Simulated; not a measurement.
# TiAl3: scans of the energy surface

This session takes TiAl3 and sets out to disturb the structure and relax it again and break the symmetry and see whether a relaxation comes back.

Method: DFT PBEsol, scalar-relativistic, plane waves, PAW.

2 further runs of the same task are left out: 2 set aside as unsound or not needed.

## (1) Starting point

The structure is cubic, space group Pm-3m (No. 221). Conventional cell: a = 3.948 Å, b = 3.948 Å, c = 3.948 Å, α = 90.00°, β = 90.00°, γ = 90.00°. Ti (site symmetry m-3m) has 12 Al at 2.79 Å as nearest neighbours. Al (site symmetry 4/mmm) has 8 Al at 2.79 Å and 4 Ti at 2.79 Å as nearest neighbours. Around Al (site symmetry 4/mmm) lie 4 Ti at 2.79 Å and 8 Al at 2.79 Å.

Coordinates:

```cif
data_structure
_symmetry_space_group_name_H-M 'P 1'
_symmetry_Int_Tables_number 1
_cell_length_a 3.9483
_cell_length_b 3.9483
_cell_length_c 7.8967
_cell_angle_alpha 90.000
_cell_angle_beta 90.000
_cell_angle_gamma 90.000
_cell_volume 123.10
loop_
_atom_site_label
_atom_site_type_symbol
_atom_site_fract_x
_atom_site_fract_y
_atom_site_fract_z
_atom_site_occupancy
Ti1 Ti 0.00000 0.00000 0.00000 1
Ti2 Ti 0.00000 0.00000 0.50000 1
Al1 Al 0.50000 0.50000 0.50000 1
Al2 Al 0.50000 0.50000 0.00000 1
Al3 Al 0.50000 0.00000 0.25000 1
Al4 Al 0.50000 0.00000 0.75000 1
Al5 Al 0.00000 0.50000 0.25000 1
Al6 Al 0.00000 0.50000 0.75000 1
```

It goes back to an entry of the Materials Project, which need not be the stable form.

It is built from the cell relaxed beforehand with the same method (15.39 Å³/atom).

## (2) The reference: the undisturbed cell on the scan's mesh

The input, input.yaml:

```yaml
crystal:
  lattice:
    - [3.9483448101, 0.0, 0.0]
    - [0.0, 3.9483448101, 0.0]
    - [0.0, 0.0, 7.8966896202]
  atoms:
    - { symbol: Ti, position: [0.0, 0.0, 0.0] }
    - { symbol: Ti, position: [0.0, 0.0, 0.5] }
    - { symbol: Al, position: [0.5, 0.5, 0.5] }
    - { symbol: Al, position: [0.5, 0.5, 0.0] }
    - { symbol: Al, position: [0.5, 0.0, 0.25] }
    - { symbol: Al, position: [0.5, 0.0, 0.75] }
    - { symbol: Al, position: [0.0, 0.5, 0.25] }
    - { symbol: Al, position: [0.0, 0.5, 0.75] }
basis:
  ecutwfc: 420
kpoints:
  mp_grid: { grid: [8, 8, 4] }
hamiltonian:
  xc: pbesol
scf:
  occupations: { method: gaussian, width: 0.15 }
output:
  forces: true
  stress: true
  eigenvalues: true
```

Started as:

```sh
> dft run input.yaml --threads 2 --pin off --max-ram 5120MiB --backend cpu --events-out ev --progress --plain --runs-dir out
```

The log of the run:

```text
Warning: RAYON_NUM_THREADS=2 ignored (pool sized by the plan → 2); use --threads N
Engine: dft, aarch64-unknown-linux-gnu
Pseudopotentials: kind: paw
Pseudopotential: Ti, paw, valence charge 12, recommended cutoff 420 eV (normal), Ti.paw
Pseudopotential: Al, paw, valence charge 3, recommended cutoff 420 eV (normal), Al.paw
Functional definition: PBEsol
  exchange = pbesol_x
  correlation = pbesol_c
Crystal: 8 atoms, lattice volume = 123.105 Å³
Basis set: ecut = 420 eV, 2435 PW (Γ), exchange–correlation on 54×54×108 points (8 copies of the dense FFT grid, shifted against one another)
Bands: 29, of which v1, the nominal top of the filled ones, is band 21 counted from 1 (20 counted from 0)
Symmetry: 32 space group operations
Space group: Pm-3m (ITA 221), of the structure as read, at distance tolerance 5.0e-5 Å
k-points: 45 of 256
Non-local potential: Ti, projectors of the file, l = 0: 3, l = 1: 2, l = 2: 3, l = 3: 1
Non-local potential: Al, projectors of the file, l = 0: 2, l = 1: 2, l = 2: 1
PAW form: soft (Blöchl's): semilocal exchange-correlation on the pseudo side does not see the compensation charge
PAW frozen core: Ti, regenerated for the run's functional, and the local potential with it (the file was generated under x = pbe(κ = 0.804, μ = 0.2195149727645171), c = pbe(β = 0.06672455060314922))
PAW frozen core: Al, regenerated for the run's functional, and the local potential with it (the file was generated under x = pbe(κ = 0.804, μ = 0.2195149727645171), c = pbe(β = 0.06672455060314922))
PAW one-centre angular grid: Ti, 590 points (default); XC on 64 Gauss nodes
PAW one-centre angular grid: Al, 110 points (default); XC on 64 Gauss nodes
Initial density: superposition of atomic densities (neutral atoms: chi_scale 0, normalization atom), corrected by the library's trained network
Initial wavefunctions: pseudopotential atomic-orbital guess
Functional: x = pbesol(κ = 0.804, μ = 0.12345679012345678), c = pbesol(β = 0.046)
SCF iter   1: F=—  HF=-8098.133929 eV  |F-HF|=—  |Δ(HF+E_count)|=         —  Δρ=3.14e-3  dr2=1.18e-2  ethr=1.77e-3  ⟨swp⟩=6.1  Hψ=6269  notcnv=0
preconditioner: auto → Kerker (q_TF=auto, 2.281 Å⁻¹)  [metal: Δε(μ)=0.019 eV  Ē_g=5.358 eV  σ=0.150 eV  W_gap=0.07  n_scr=28 (ndim 8)  ℏωp=17.1 eV  f_vac=0.000  D(μ)=4.65/eV (n_scr^D=38)]
SCF iter   2: F=—  HF=-8098.131468 eV  |F-HF|=—  |Δ(HF+E_count)|=   2.46e-3  Δρ=1.74e-3  dr2=3.98e-3  ethr=2.82e-5  ⟨swp⟩=1.3  Hψ=1829  notcnv=0
SCF iter   3: F=—  HF=-8098.130415 eV  |F-HF|=—  |Δ(HF+E_count)|=   1.05e-3  Δρ=3.20e-4  dr2=2.89e-4  ethr=9.46e-6  ⟨swp⟩=2.7  Hψ=2285  notcnv=0
SCF iter   4: F=—  HF=-8098.130369 eV  |F-HF|=—  |Δ(HF+E_count)|=   4.61e-5  Δρ=1.16e-4  dr2=1.75e-5  ethr=6.88e-7  ⟨swp⟩=2.0  Hψ=1637  notcnv=0
SCF iter   5: F=—  HF=-8098.130523 eV  |F-HF|=—  |Δ(HF+E_count)|=   1.54e-4  Δρ=1.99e-5  dr2=4.03e-7  ethr=4.18e-8  ⟨swp⟩=3.0  Hψ=2352  notcnv=0
SCF iter   6: F=-8098.130523 eV  HF=-8098.130523 eV  |F-HF|=1.63e-8  |Δ(HF+E_count)|=   8.07e-8  Δρ=3.95e-6  dr2=2.42e-8  ethr=2.38e-10  ⟨swp⟩=7.9  Hψ=5134  notcnv=0
SCF 1 converged in 6 iterations: F = -8098.130523 eV  dr2 = 2.42e-8
SCF converged after 6 iterations
Free energy (F): -8098.130523 eV
Harris-Foulkes:  -8098.130523 eV  (|F-HF|=1.63e-8)
Internal energy: -8098.078203 eV  (E = F + TS)
E sigma→0 (E₀):  -8098.104363 eV
Entropy (-TS):   -0.052319 eV (-6.540 meV/atom)
Fermi energy:    10.441438 eV
--- Per-component energies (eV) ---
  E_band       = -290.739182
  E_kinetic    = 692.322047
  E_local      = -2365.911627  (includes V_loc(G=0)·N_el)
  E_nonlocal   = 84.302596
  E_hartree    = 1044.211334
  E_xc         = -433.976523
  E_vxc        = -423.379465  (∫ρ·V_xc dr)
  E_paw        = -4776.367819  (= ΣΔE_a)
  E_vpaw       = -366.503164  (= ΣTr[D̂ρ^β])
  E_aug_tail   = 0.000202  (compensation charges beyond the density's cutoff)
  E_ewald      = -2343.052015
  E_core_change = 0.393603  (= ΣΔE_core)
  E_smearing   = -0.052319  (= −TS)
  E_closure    = -0.000000  (closes the sum)
  Σ components = -8098.130523   (vs F -8098.130523, Δ=0.00e0)
--- Forces (eV/Å), atoms counted from 1 ---
  atom   1  Ti     0.00000000    -0.00000000    -0.00000000
  atom   2  Ti     0.00000000    -0.00000000    -0.00000000
  atom   3  Al     0.00000000    -0.00000000     0.00000000
  atom   4  Al     0.00000000    -0.00000000     0.00000000
  atom   5  Al     0.00000000     0.00000000     0.00000000
  atom   6  Al     0.00000000     0.00000000     0.00000000
  atom   7  Al     0.00000000     0.00000000     0.00000000
  atom   8  Al     0.00000000     0.00000000     0.00000000
  max |Σ_I F_I| component: 3.16e-30 eV/Å
--- Stress (GPa, compression-positive) ---
        0.039310      -0.000000       0.000000
       -0.000000       0.039310       0.000000
        0.000000       0.000000       0.039307
  P = ⅓ Tr σ = 0.0393 GPa (0.393 kbar)
--- Band table (eV; the first three rows and the last of 45) ---
  k-point 0: bands = ["-46.2314", "-46.2305", "-22.6667", "-22.6455", "-22.6455", "-22.6455", "-22.6440", "-22.6440", "-0.3850", "1.6313", "2.4406", "7.3389", "7.3389", "8.1862", "8.1862", "8.2420", "8.2991", "8.2991", "8.2991", "10.6100", "10.6100", "10.6100", "10.8607", "11.1561", "11.2073", "11.2073", "11.4072", "11.4666", "11.8421"]
  k-point 1: bands = ["-46.2312", "-46.2306", "-22.6636", "-22.6486", "-22.6453", "-22.6453", "-22.6442", "-22.6442", "-0.2324", "0.9400", "3.3746", "6.3230", "7.4398", "8.0634", "8.2069", "8.2069", "8.2873", "8.2873", "8.8182", "10.4053", "10.6445", "10.6505", "10.6505", "10.8216", "11.0502", "11.0502", "11.7744", "12.2183", "12.3244"]
  k-point 2: bands = ["-46.2309", "-46.2309", "-22.6561", "-22.6561", "-22.6447", "-22.6447", "-22.6447", "-22.6447", "0.2187", "0.2187", "4.8029", "4.8029", "7.7162", "7.7162", "8.2515", "8.2515", "8.2515", "8.2515", "9.5163", "9.5163", "10.7308", "10.7308", "10.7989", "10.7989", "10.7989", "10.7989", "12.5245", "12.5245", "13.1135"]
  k-point 44: bands = ["-46.2293", "-46.2293", "-22.6627", "-22.6627", "-22.6627", "-22.6627", "-22.6520", "-22.6520", "3.7159", "3.7159", "4.6823", "4.6823", "4.6823", "4.6823", "6.0124", "6.0124", "8.0583", "8.0583", "8.1111", "8.1111", "8.1111", "8.1111", "11.3461", "11.3461", "11.6358", "11.6358", "12.8902", "12.8902", "13.0578"]
```

Wall time 4.7 s (2 threads of Arm Neoverse V1, shared host); peak memory 0.44 GiB.

The cell is repeated 2 times, 8 atoms in all. The reference gives a free energy of -8098.1305 eV, pressure 0.04 GPa, largest force 0.000 eV/Å and gap on the mesh none (metal).

## (3) Breaking the symmetry

Atom 3 moved 0.75 Å. Displacements in the unstrained cell, with the mean shift removed:

| atom | ux (Å) | uy (Å) | uz (Å) |
| --- | --- | --- | --- |
| Ti1 | 0.008 | -0.014 | -0.092 |
| Ti2 | 0.008 | -0.014 | -0.092 |
| Al3 | -0.059 | 0.096 | 0.646 |
| Al4 | 0.008 | -0.014 | -0.092 |
| Al5 | 0.008 | -0.014 | -0.092 |
| Al6 | 0.008 | -0.014 | -0.092 |
| Al7 | 0.008 | -0.014 | -0.092 |
| Al8 | 0.008 | -0.014 | -0.092 |

## (4) Single point of the disturbed structure

The input, input.yaml:

```yaml
crystal:
  lattice:
    - [3.9483448101, 0.0, 0.0]
    - [0.0, 3.9483448101, 0.0]
    - [0.0, 0.0, 7.8966896202]
  atoms:
    - { symbol: Ti, position: [0.0021515168, -0.0034874583, -0.0116939319] }
    - { symbol: Ti, position: [0.0021515168, -0.0034874583, 0.4883060681] }
    - { symbol: Al, position: [0.4849393821, 0.524412208, 0.581857523] }
    - { symbol: Al, position: [0.5021515168, 0.4965125417, -0.0116939319] }
    - { symbol: Al, position: [0.5021515168, -0.0034874583, 0.2383060681] }
    - { symbol: Al, position: [0.5021515168, -0.0034874583, 0.7383060681] }
    - { symbol: Al, position: [0.0021515168, 0.4965125417, 0.2383060681] }
    - { symbol: Al, position: [0.0021515168, 0.4965125417, 0.7383060681] }
basis:
  ecutwfc: 420
kpoints:
  mp_grid: { grid: [8, 8, 4] }
hamiltonian:
  xc: pbesol
scf:
  occupations: { method: gaussian, width: 0.15 }
output:
  forces: true
  stress: true
  eigenvalues: true
  write_density: true
  write_potential: true
  elf: true
  volumetric_format: npy
```

Started as:

```sh
> dft run input.yaml --threads 2 --pin off --max-ram 5120MiB --backend cpu --events-out ev --progress --plain --runs-dir out
```

The log of the run:

```text
Warning: RAYON_NUM_THREADS=2 ignored (pool sized by the plan → 2); use --threads N
[... 7 set-up lines as earlier in the session ...]
Crystal: 8 atoms, lattice volume = 123.105 Å³
Basis set: ecut = 420 eV, 2435 PW (Γ), exchange–correlation on 54×54×108 points (8 copies of the dense FFT grid, shifted against one another)
Bands: 29, of which v1, the nominal top of the filled ones, is band 21 counted from 1 (20 counted from 0)
Symmetry: 1 space group operations
Space group: P1 (ITA 1), of the structure as read, at distance tolerance 5.0e-5 Å
k-points: 132 of 256 (time reversal used)
[... 10 set-up lines as earlier in the session ...]
SCF iter   1: F=—  HF=-8095.979234 eV  |F-HF|=—  |Δ(HF+E_count)|=         —  Δρ=3.47e-3  dr2=1.24e-2  ethr=1.77e-3  ⟨swp⟩=6.4  Hψ=19010  notcnv=0
preconditioner: auto → Kerker (q_TF=auto, 2.281 Å⁻¹)  [metal: Δε(μ)=0.003 eV  Ē_g=5.359 eV  σ=0.150 eV  W_gap=0.01  n_scr=28 (ndim 8)  ℏωp=17.1 eV  f_vac=0.000  D(μ)=4.40/eV (n_scr^D=38)]
SCF iter   2: F=—  HF=-8095.976999 eV  |F-HF|=—  |Δ(HF+E_count)|=   2.23e-3  Δρ=1.93e-3  dr2=4.86e-3  ethr=2.95e-5  ⟨swp⟩=1.4  Hψ=5246  notcnv=0
SCF iter   3: F=—  HF=-8095.975885 eV  |F-HF|=—  |Δ(HF+E_count)|=   1.11e-3  Δρ=3.29e-4  dr2=3.26e-4  ethr=1.16e-5  ⟨swp⟩=2.8  Hψ=6218  notcnv=0
SCF iter   4: F=—  HF=-8095.975838 eV  |F-HF|=—  |Δ(HF+E_count)|=   4.67e-5  Δρ=8.94e-5  dr2=1.86e-5  ethr=7.77e-7  ⟨swp⟩=2.0  Hψ=4263  notcnv=0
SCF iter   5: F=—  HF=-8095.975762 eV  |F-HF|=—  |Δ(HF+E_count)|=   7.66e-5  Δρ=3.13e-5  dr2=3.38e-6  ethr=4.44e-8  ⟨swp⟩=2.8  Hψ=6587  notcnv=0
SCF iter   6: F=-8095.975761 eV  HF=-8095.975761 eV  |F-HF|=7.14e-8  |Δ(HF+E_count)|=   5.17e-7  Δρ=4.36e-6  dr2=8.71e-8  ethr=2.38e-10  ⟨swp⟩=10.7  Hψ=25180  notcnv=0
SCF 1 converged in 6 iterations: F = -8095.975761 eV  dr2 = 8.71e-8
SCF converged after 6 iterations
Free energy (F): -8095.975761 eV
Harris-Foulkes:  -8095.975761 eV  (|F-HF|=7.14e-8)
Internal energy: -8095.925932 eV  (E = F + TS)
E sigma→0 (E₀):  -8095.950847 eV
Entropy (-TS):   -0.049829 eV (-6.229 meV/atom)
Fermi energy:    10.309237 eV
--- Per-component energies (eV) ---
  E_band       = -294.367625
  E_kinetic    = 695.414323
  E_local      = -2370.947419  (includes V_loc(G=0)·N_el)
  E_nonlocal   = 86.914742
  E_hartree    = 1042.967034
  E_xc         = -434.932618
  E_vxc        = -424.431349  (∫ρ·V_xc dr)
  E_paw        = -4777.310798  (= ΣΔE_a)
  E_vpaw       = -367.250117  (= ΣTr[D̂ρ^β])
  E_aug_tail   = 0.000201  (compensation charges beyond the density's cutoff)
  E_ewald      = -2338.425002
  E_core_change = 0.393603  (= ΣΔE_core)
  E_smearing   = -0.049829  (= −TS)
  E_closure    = 0.000000  (closes the sum)
  Σ components = -8095.975761   (vs F -8095.975761, Δ=0.00e0)
--- Forces (eV/Å), atoms counted from 1 ---
  atom   1  Ti    -0.03441054     0.05618563     0.57749173
  atom   2  Ti    -0.16916531     0.26594875     0.26703904
  atom   3  Al     0.95912826    -1.57510825    -5.96923668
  atom   4  Al     0.01138621    -0.01814538    -0.08225877
  atom   5  Al    -0.00313614    -0.00636244     0.42989945
  atom   6  Al     0.10198747     1.42564020     2.23714076
  atom   7  Al     0.00381511     0.00526942     0.43231373
  atom   8  Al    -0.86961148    -0.15341808     2.10763380
  max |Σ_I F_I| component: 2.30e-5 eV/Å
--- Stress (GPa, compression-positive) ---
        7.000887       0.099365      -1.104321
        0.099365       7.245837       1.847067
       -1.104321       1.847067       4.923258
  P = ⅓ Tr σ = 6.3900 GPa (63.900 kbar)
--- Band table (eV; the first three rows and the last of 132) ---
  k-point 0: bands = ["-46.3611", "-46.2928", "-22.7853", "-22.7565", "-22.7559", "-22.7232", "-22.7052", "-22.7045", "-0.7366", "1.3644", "2.8154", "7.2415", "7.3351", "7.4006", "7.4010", "8.2771", "8.5175", "8.5508", "8.5555", "10.0777", "10.4498", "10.4678", "10.6006", "10.9428", "11.3190", "11.4704", "11.5197", "11.5969", "11.9934"]
  k-point 1: bands = ["-46.3611", "-46.2928", "-22.7844", "-22.7565", "-22.7559", "-22.7242", "-22.7052", "-22.7045", "-0.6481", "0.9358", "3.5346", "6.4453", "7.2945", "7.3436", "7.4462", "8.0980", "8.5497", "8.5527", "8.8266", "10.1260", "10.4883", "10.5149", "10.6267", "10.9123", "11.2638", "11.2804", "11.3547", "11.9435", "12.5726"]
  k-point 2: bands = ["-46.3611", "-46.2928", "-22.7834", "-22.7565", "-22.7559", "-22.7251", "-22.7052", "-22.7045", "-0.5314", "0.6007", "4.6227", "5.2144", "7.3300", "7.3472", "7.5843", "7.8503", "8.5520", "8.5541", "9.1751", "9.6849", "10.5532", "10.5921", "10.6561", "10.8819", "11.0619", "11.0885", "11.8006", "12.6190", "12.9368"]
  k-point 131: bands = ["-46.3596", "-46.2912", "-22.7804", "-22.7730", "-22.7719", "-22.7243", "-22.7230", "-22.7193", "2.7161", "3.9455", "3.9593", "4.2728", "5.0032", "5.0045", "5.6663", "6.0714", "7.7646", "7.7861", "8.0006", "8.3587", "8.6390", "8.6577", "11.2656", "11.5324", "11.5735", "11.6014", "12.5786", "13.0219", "13.0399"]
```

It took 30 s on 2 threads of Arm Neoverse V1, shared host; peak memory 0.62 GiB.

Density in a lattice plane of the grid's cell (edges 3.95 and 7.90 Å, at 0.997 of the third edge), which holds Ti and Al.

Values in e/Å³, 12 rows by 6 columns:
```
 4.13  0.88  0.19  0.19  0.19  0.81
 0.18  0.20  0.23  0.19  0.23  0.20
 0.15  0.19  0.16  0.07  0.15  0.19
 0.15  0.19  0.23  0.14  0.23  0.19
 1.58  0.44  0.21  0.22  0.21  0.42
10.10  2.73  0.16  0.14  0.15  2.50
 4.14  0.88  0.18  0.17  0.17  0.81
 0.18  0.20  0.23  0.18  0.23  0.20
 0.15  0.19  0.17  0.06  0.16  0.20
 0.15  0.19  0.22  0.13  0.21  0.19
 1.57  0.44  0.20  0.20  0.20  0.42
10.10  2.72  0.16  0.15  0.16  2.48
```
Columns run along the first of these edges and rows up along the second, over one cell in 6 and 12 even steps from the bottom left corner. Atoms in the plane (fractional): Ti at (0.00, 0.99), Ti at (0.00, 0.49), Al at (0.50, 0.24), Al at (0.50, 0.74).

ELF in the same plane.

Values, 12 rows by 6 columns:
```
0.56 0.35 0.32 0.59 0.33 0.33
0.09 0.29 0.56 0.37 0.56 0.30
0.40 0.53 0.19 0.15 0.18 0.55
0.16 0.37 0.42 0.10 0.41 0.39
0.40 0.20 0.41 0.59 0.41 0.20
0.01 0.53 0.12 0.41 0.13 0.52
0.56 0.36 0.33 0.62 0.34 0.34
0.08 0.31 0.64 0.44 0.64 0.32
0.38 0.58 0.26 0.25 0.24 0.59
0.16 0.40 0.47 0.09 0.46 0.41
0.40 0.20 0.40 0.58 0.40 0.20
0.01 0.52 0.12 0.42 0.13 0.50
```
Columns run along the first of these edges and rows up along the second, over one cell in 6 and 12 even steps from the bottom left corner. Atoms in the plane (fractional): Ti at (0.00, 0.99), Ti at (0.00, 0.49), Al at (0.50, 0.24), Al at (0.50, 0.74).

Both are smooth fields of the valence electrons: close to the nuclei they are not physical.

Outside the cores ELF peaks at 0.78 on the Al–Al line, 1.2 Å from Al; 0.75 beside Al, off the lines to its neighbours, 1.1 Å from Al.

[end of part 1 of 3]
